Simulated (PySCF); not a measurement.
# Solver options tried on HBr⁺

Aim: find out which solver settings change the answer for HBr⁺.

Method: method and basis as typed in the scripts; program: PySCF 2.14.0.

2 further runs of the same task are left out: 2 that didn't finish.

## 1. Where the work starts

HBr⁺: 2 atoms, charge 1, spin multiplicity 2.

Bond lengths: H1–Br2 1.381 Å.

## 2. The base run

Contents of input.py:

```python
from pyscf import gto, dft

mol = gto.M(
    atom='H 0 0 0; Br 0 0 1.381',
    basis='cc-pvtz',
    charge=1,
    spin=1,
    verbose=4,
)
mf = dft.UKS(mol, xc='mn15')
mf.kernel()
g = mf.nuc_grad_method()
g.grid_response = True
g.kernel()
mf.dip_moment()
print('orbital energies (hartree):', [e[max(0, n-3):n+3].round(4) for e, n in zip(mf.mo_energy, mol.nelec)])
```

Launch:

```sh
$ OMP_NUM_THREADS=1 python input.py
```

The log of this run is left out.

In short: E(SCF) = -2574.701402 Eh, 9 cycles, ⟨S²⟩ = 0.754, gradient on the second atom -0.0326 Eh/bohr.

The bond length is a typed value, not an optimised one. The dipole of an ion depends on the origin.

## 3. Damping 0.8

Edit 1 changes damping: none → 0.8.

input.py, as its differences from that of step 2:

```diff
@@ -10,2 +10,4 @@
 mf = dft.UKS(mol, xc='mn15')
+mf.damp = 0.8
+mf.diis_start_cycle = 8
 mf.kernel()
```

Launch:

```sh
$ OMP_NUM_THREADS=1 python input.py
```

Output:

```text
PySCF version 2.14.0

[INPUT] verbose = 4
[INPUT] num. atoms = 2
[INPUT] num. electrons = 35
[INPUT] charge = 1
[INPUT] spin (= nelec alpha-beta = 2S) = 1
[INPUT] symmetry False subgroup None
[INPUT] Mole.unit = angstrom
[INPUT] Symbol           X                Y                Z      unit          X                Y                Z       unit  Magmom
[INPUT]  1 H      0.000000000000   0.000000000000   0.000000000000 AA    0.000000000000   0.000000000000   0.000000000000 Bohr   0.0
[INPUT]  2 Br     0.000000000000   0.000000000000   1.381000000000 AA    0.000000000000   0.000000000000   2.609711778024 Bohr   0.0

nuclear repulsion = 13.4114427097755
number of shells = 16
number of NR pGTOs = 127
number of NR cGTOs = 57
basis = cc-pvtz
ecp = {}

******** <class 'pyscf.dft.uks.UKS'> ********
method = UKS
initial guess = minao
damping factor = 0.8
level_shift factor = 0
DIIS = <class 'pyscf.scf.diis.CDIIS'>
diis_start_cycle = 8
diis_space = 8
diis_damp = 0
SCF conv_tol = 1e-09
SCF conv_tol_grad = None
SCF max_cycles = 50
direct_scf = True
direct_scf_tol = 1e-13
number electrons alpha = 18  beta = 17
XC library pyscf.dft.libxc version 7.0.0
    S. Lehtola, C. Steigemann, M. J.T. Oliveira, and M. A.L. Marques.,  SoftwareX 7, 1–5 (2018)
XC functionals = mn15
    H. S. Yu, X. He, S. L. Li, and D. G. Truhlar.,  Chem. Sci. 7, 5032-5051 (2016)
    H. S. Yu, X. He, S. L. Li, and D. G. Truhlar.,  Chem. Sci. 7, 5032-5051 (2016)
radial grids:
    Treutler-Ahlrichs [JCP 102, 346 (1995); DOI:10.1063/1.469408] (M4) radial grids

becke partition: Becke, JCP 88, 2547 (1988); DOI:10.1063/1.454033
pruning grids: <function nwchem_prune>
grids dens level: 3
symmetrized grids: False
atomic radii adjust function: <function treutler_atomic_radii_adjust>
small_rho_cutoff = 0
Set gradient conv threshold to 3.16228e-05
tot grids = 30232
init E= -2574.02906197688
[... the frontier-level lines of each cycle are left out ...]

cycle= 1 E= -2574.65008064128  delta_E= -0.621  |g|= 0.386  |ddm|= 1.14
cycle= 2 E= -2574.6767467518  delta_E= -0.0267  |g|= 0.248  |ddm|= 0.0895
cycle= 3 E= -2574.68881625937  delta_E= -0.0121  |g|= 0.163  |ddm|= 0.0604
cycle= 4 E= -2574.69460261603  delta_E= -0.00579  |g|= 0.11  |ddm|= 0.0423
cycle= 5 E= -2574.69753451434  delta_E= -0.00293  |g|= 0.076  |ddm|= 0.0307
cycle= 6 E= -2574.69910146236  delta_E= -0.00157  |g|= 0.0545  |ddm|= 0.023
cycle= 7 E= -2574.69998172376  delta_E= -0.00088  |g|= 0.0405  |ddm|= 0.0177
cycle= 8 E= -2574.70127783185  delta_E= -0.0013  |g|= 0.0214  |ddm|= 0.0681
cycle= 9 E= -2574.70136208478  delta_E= -8.43e-05  |g|= 0.0148  |ddm|= 0.0228
cycle= 10 E= -2574.70140111558  delta_E= -3.9e-05  |g|= 0.000942  |ddm|= 0.00724
cycle= 11 E= -2574.70140185829  delta_E= -7.43e-07  |g|= 0.000372  |ddm|= 0.00125
cycle= 12 E= -2574.70140196187  delta_E= -1.04e-07  |g|= 0.000116  |ddm|= 0.000382
cycle= 13 E= -2574.7014019753  delta_E= -1.34e-08  |g|= 3.45e-05  |ddm|= 0.00015
cycle= 14 E= -2574.70140197708  delta_E= -1.78e-09  |g|= 6.93e-06  |ddm|= 6.84e-05
cycle= 15 E= -2574.70140197716  delta_E= -7.59e-11  |g|= 1.21e-06  |ddm|= 1.39e-05
Extra cycle  E= -2574.70140197716  delta_E= 4.55e-13  |g|= 4.82e-07  |ddm|= 1.88e-06
converged SCF energy = -2574.70140197716  <S^2> = 0.75367724  2S+1 = 2.0036739

******** <class 'pyscf.grad.uks.Gradients'> for <class 'pyscf.dft.uks.UKS'> ********
unit = Eh/Bohr
grid_response = True
--------------- UKS gradients ---------------
         x                y                z
0 H    -0.0000000000    -0.0000000000     0.0326101305
1 Br     0.0000000000     0.0000000000    -0.0326101305
----------------------------------------------

WARN: System has nonzero charge 1; the dipole moment is origin-dependent.
Location of origin: [0. 0. 0.]

Dipole moment(X, Y, Z, Debye): -0.00000, -0.00000,  5.07398
orbital energies (hartree): [array([-0.8263, -0.7431, -0.6954, -0.2504, -0.0511,  0.0044]), array([-1.1642, -0.8106, -0.6784, -0.5054, -0.2444, -0.0308])]
```

Run time: 11 s. Hardware: 1 thread of Arm Neoverse V1, shared host.

Result: E(SCF) = -2574.701402 Eh (no change), 15 cycles, ⟨S²⟩ = 0.754, gradient on the second atom -0.0326 Eh/bohr.

The script also starts DIIS later, which adds to the count of cycles.

## 4. Initial guess mod_huckel

Edit 2 changes initial guess: minao → mod_huckel.

input.py, as its differences from that of step 2:

```diff
@@ -10,2 +10,3 @@
 mf = dft.UKS(mol, xc='mn15')
+mf.init_guess = 'mod_huckel'
 mf.kernel()
```

Launch:

```sh
$ OMP_NUM_THREADS=1 python input.py
```

Output:

```text
[... 22 set-up lines left out, the same as in an earlier log ...]
initial guess = mod_huckel
damping factor = 0
[... 2 set-up lines left out, the same as in an earlier log ...]
diis_start_cycle = 1
[... 23 set-up lines left out, the same as in an earlier log ...]
Initial guess from on-the-fly Huckel, doi:10.1021/acs.jctc.8b01089,
employing the updated GWH rule from doi:10.1021/ja00480a005.
Spherically averaged atomic HF for {'Br', 'H'}
[... 1 set-up line left out, the same as in an earlier log ...]
******** 1 electron system ********
Atomic HF for atom  H  converged. SCF energy = -0.499809811301843
[... 1 set-up line left out, the same as in an earlier log ...]
******** <class 'pyscf.scf.atom_hf.AtomSphAverageRHF'> ********
method = AtomSphAverageRHF
[... 1 set-up line left out, the same as in an earlier log ...]
damping factor = 0
[... 2 set-up lines left out, the same as in an earlier log ...]
diis_start_cycle = 1
[... 7 set-up lines left out, the same as in an earlier log ...]
atom = Br
[... 1 set-up line left out, the same as in an earlier log ...]
Initial guess from minao.
init E= -2571.20734357102
cycle= 1 E= -2572.26742647135  delta_E= -1.06  |g|=    0  |ddm|= 0.541
cycle= 2 E= -2572.26795091887  delta_E= -0.000524  |g|=    0  |ddm|= 0.0409
cycle= 3 E= -2572.26802518728  delta_E= -7.43e-05  |g|=    0  |ddm|= 0.0176
cycle= 4 E= -2572.26802614568  delta_E= -9.58e-07  |g|=    0  |ddm|= 0.00202
cycle= 5 E= -2572.26802615248  delta_E= -6.8e-09  |g|=    0  |ddm|= 0.000236
cycle= 6 E= -2572.2680261526  delta_E= -1.16e-10  |g|=    0  |ddm|= 3.43e-05
Extra cycle  E= -2572.26802615259  delta_E= 2.73e-12  |g|=    0  |ddm|= 1.4e-06
Atomic HF for atom  Br  converged. SCF energy = -2572.26802615259

[... the frontier-level lines of each cycle are left out ...]

tot grids = 30232
init E= -2574.49799855136
cycle= 1 E= -2574.67222599197  delta_E= -0.174  |g|= 0.24  |ddm|= 0.711
cycle= 2 E= -2574.6918967274  delta_E= -0.0197  |g|= 0.129  |ddm|= 0.247
cycle= 3 E= -2574.70130506288  delta_E= -0.00941  |g|= 0.0125  |ddm|= 0.0914
cycle= 4 E= -2574.70139645461  delta_E= -9.14e-05  |g|= 0.0047  |ddm|= 0.0118
cycle= 5 E= -2574.70140190881  delta_E= -5.45e-06  |g|= 0.000705  |ddm|= 0.00279
cycle= 6 E= -2574.70140211184  delta_E= -2.03e-07  |g|= 8.8e-05  |ddm|= 0.000615
cycle= 7 E= -2574.70140211956  delta_E= -7.71e-09  |g|= 1.64e-05  |ddm|= 0.000105
cycle= 8 E= -2574.70140211987  delta_E= -3.08e-10  |g|= 2.54e-06  |ddm|= 2.13e-05
Extra cycle  E= -2574.70140211987  delta_E= -5.46e-12  |g|= 9.59e-07  |ddm|= 3.45e-06
converged SCF energy = -2574.70140211987  <S^2> = 0.75367729  2S+1 = 2.0036739

******** <class 'pyscf.grad.uks.Gradients'> for <class 'pyscf.dft.uks.UKS'> ********
unit = Eh/Bohr
grid_response = True
--------------- UKS gradients ---------------
         x                y                z
0 H    -0.0000000000     0.0000000000     0.0326094390
1 Br     0.0000000000    -0.0000000000    -0.0326094390
----------------------------------------------

WARN: System has nonzero charge 1; the dipole moment is origin-dependent.
Location of origin: [0. 0. 0.]

Dipole moment(X, Y, Z, Debye):  0.00000, -0.00000,  5.07398
orbital energies (hartree): [array([-0.8263, -0.7431, -0.6954, -0.2504, -0.0511,  0.0044]), array([-1.1642, -0.8106, -0.6784, -0.5054, -0.2444, -0.0308])]
```

Wall time 8.9 s (1 thread of Arm Neoverse V1, shared host).

Outcome: E(SCF) = -2574.701402 Eh (no change), 8 cycles, ⟨S²⟩ = 0.754, gradient on the second atom -0.0326 Eh/bohr.

## 5. DIIS space 12

Edit 3 changes DIIS space: default → 12.

input.py, as its differences from that of step 2:

```diff
@@ -10,2 +10,3 @@
 mf = dft.UKS(mol, xc='mn15')
+mf.diis_space = 12
 mf.kernel()
```

Launch:

```sh
$ OMP_NUM_THREADS=1 python input.py
```

Output:

```text
[... 27 set-up lines left out, the same as in an earlier log ...]
diis_space = 12
[... 23 set-up lines left out, the same as in an earlier log ...]
init E= -2574.02906197688
[... the frontier-level lines of each cycle are left out ...]

cycle= 1 E= -2574.65008064128  delta_E= -0.621  |g|= 0.386  |ddm|= 1.14
cycle= 2 E= -2574.6859602745  delta_E= -0.0359  |g|= 0.285  |ddm|= 0.404
cycle= 3 E= -2574.70124612575  delta_E= -0.0153  |g|= 0.0162  |ddm|= 0.15
cycle= 4 E= -2574.70138378104  delta_E= -0.000138  |g|= 0.00518  |ddm|= 0.0227
cycle= 5 E= -2574.7013998187  delta_E= -1.6e-05  |g|= 0.00182  |ddm|= 0.00501
cycle= 6 E= -2574.70140184554  delta_E= -2.03e-06  |g|= 0.000329  |ddm|= 0.00156
cycle= 7 E= -2574.70140196492  delta_E= -1.19e-07  |g|= 8.5e-05  |ddm|= 0.000457
cycle= 8 E= -2574.70140197623  delta_E= -1.13e-08  |g|= 2.17e-05  |ddm|= 0.000159
cycle= 9 E= -2574.70140197713  delta_E= -9.07e-10  |g|= 3.4e-06  |ddm|= 5.09e-05
Extra cycle  E= -2574.70140197715  delta_E= -1.59e-11  |g|= 1.43e-06  |ddm|= 5.44e-06
converged SCF energy = -2574.70140197715  <S^2> = 0.75367719  2S+1 = 2.0036738

******** <class 'pyscf.grad.uks.Gradients'> for <class 'pyscf.dft.uks.UKS'> ********
unit = Eh/Bohr
grid_response = True
--------------- UKS gradients ---------------
         x                y                z
0 H     0.0000000000     0.0000000000     0.0326102365
1 Br    -0.0000000000    -0.0000000000    -0.0326102365
----------------------------------------------

WARN: System has nonzero charge 1; the dipole moment is origin-dependent.
Location of origin: [0. 0. 0.]

Dipole moment(X, Y, Z, Debye): -0.00000, -0.00000,  5.07398
orbital energies (hartree): [array([-0.8263, -0.7431, -0.6954, -0.2504, -0.0511,  0.0044]), array([-1.1642, -0.8106, -0.6784, -0.5054, -0.2444, -0.0308])]
```

Wall time 8.9 s (1 thread of Arm Neoverse V1, shared host).

Outcome: E(SCF) = -2574.701402 Eh (no change), 9 cycles, ⟨S²⟩ = 0.754, gradient on the second atom -0.0326 Eh/bohr.

## 6. Second-order solver on

Edit 4 changes second-order solver: off → on.

input.py, as its differences from that of step 2:

```diff
@@ -10,2 +10,3 @@
 mf = dft.UKS(mol, xc='mn15')
+mf = mf.newton()
 mf.kernel()
```

Launch:

```sh
$ OMP_NUM_THREADS=1 python input.py
```

Output:

```text
[... 20 set-up lines left out, the same as in an earlier log ...]
******** <class 'pyscf.soscf.newton_ah.SecondOrderUKS'> ********
method = SecondOrderUKS
[... 27 set-up lines left out, the same as in an earlier log ...]
******** <class 'pyscf.dft.uks.UKS'> Newton solver flags ********
SCF tol = 1e-09
conv_tol_grad = None
max. SCF cycles = 50
[... 2 set-up lines left out, the same as in an earlier log ...]
max_cycle_inner = 12
max_stepsize = 0.05
ah_start_tol = 1e+09
ah_level_shift = 0
ah_conv_tol = 1e-12
ah_lindep = 1e-14
ah_start_cycle = 1
ah_max_cycle = 40
ah_grad_trust_region = 2.5
kf_interval = 4
kf_trust_region = 5
canonicalization = True
Set conv_tol_grad to 3.16228e-05
[... 1 set-up line left out, the same as in an earlier log ...]
[... the frontier-level lines of each cycle are left out ...]
[... 1 set-up line left out, the same as in an earlier log ...]
[... 1 set-up line left out, the same as in an earlier log ...]
[... 1 set-up line left out, the same as in an earlier log ...]
Initial guess E= -2574.65008064128  |g|= 0.385535
macro= 0  E= -2574.70140004042  delta_E= -0.0513194  |g|= 0.0175318  3 KF 9 JK
macro= 1  E= -2574.70140197711  delta_E= -1.93669e-06  |g|= 0.000144603  2 KF 7 JK
macro= 2  E= -2574.70140197711  delta_E= -1.36424e-12  |g|= 7.87067e-06  1 KF 2 JK
Canonicalize SCF orbitals
macro X = 3  E=-2574.70140197711  |g|= 7.87067e-06  total 7 KF 22 JK
converged SCF energy = -2574.70140197711  <S^2> = 0.75367732  2S+1 = 2.0036739

******** <class 'pyscf.grad.uks.Gradients'> for <class 'pyscf.soscf.newton_ah.SecondOrderUKS'> ********
unit = Eh/Bohr
grid_response = True
--------------- SecondOrderUKS gradients ---------------
         x                y                z
0 H    -0.0000000000    -0.0000000000     0.0326095824
1 Br     0.0000000000     0.0000000000    -0.0326095824
----------------------------------------------

WARN: System has nonzero charge 1; the dipole moment is origin-dependent.
Location of origin: [0. 0. 0.]

Dipole moment(X, Y, Z, Debye):  0.00000, -0.00000,  5.07402
orbital energies (hartree): [array([-0.8263, -0.7431, -0.6954, -0.2504, -0.0511,  0.0044]), array([-1.1642, -0.8106, -0.6784, -0.5054, -0.2444, -0.0308])]
```

Wall time 14 s (1 thread of Arm Neoverse V1, shared host).

This run: E(SCF) = -2574.701402 Eh (no change), 3 macro-iterations, ⟨S²⟩ = 0.754, gradient on the second atom -0.0326 Eh/bohr.

## 7. Side by side

```
                     run  E(SCF) (hartree)  from base (eV)   cycles  gap, α spin (eV)
                    base      -2574.701402               0        9             12.11
             damping 0.8      -2574.701402          0.0000       15             12.11
initial guess mod_huckel      -2574.701402          0.0000        8             12.11
           DIIS space 12      -2574.701402          0.0000        9             12.11
  second-order solver on      -2574.701402          0.0000  3 macro             12.11
```

Wall time on 1 thread of Arm Neoverse V1, shared host, start-up included: base 9 s; damping 0.8 11 s; initial guess mod_huckel 8.9 s; DIIS space 12 8.9 s; second-order solver on 14 s.

Distance from each run's final energy (log10 hartree) by cycle:

```
                     run  cycle 1  cycle 2  cycle 3  cycle 5  cycle 8  cycle 12
                    base     -1.3     -1.8     -3.8     -5.7     -9.0      done
             damping 0.8     -1.3     -1.6     -1.9     -2.4     -3.9      -7.8
initial guess mod_huckel     -1.5     -2.0     -4.0     -6.7    < -11      done
           DIIS space 12     -1.3     -1.8     -3.8     -5.7     -9.0      done
  second-order solver on     -5.7    < -11    < -11     done     done      done
```

With damping 0.8 or initial guess mod_huckel or DIIS space 12 or second-order solver on the SCF ends at the base energy. The base needs 9 cycles and the run with damping 0.8 needs 15. The cycles with DIIS space 12 repeat those of the base digit for digit, so the setting never acted.
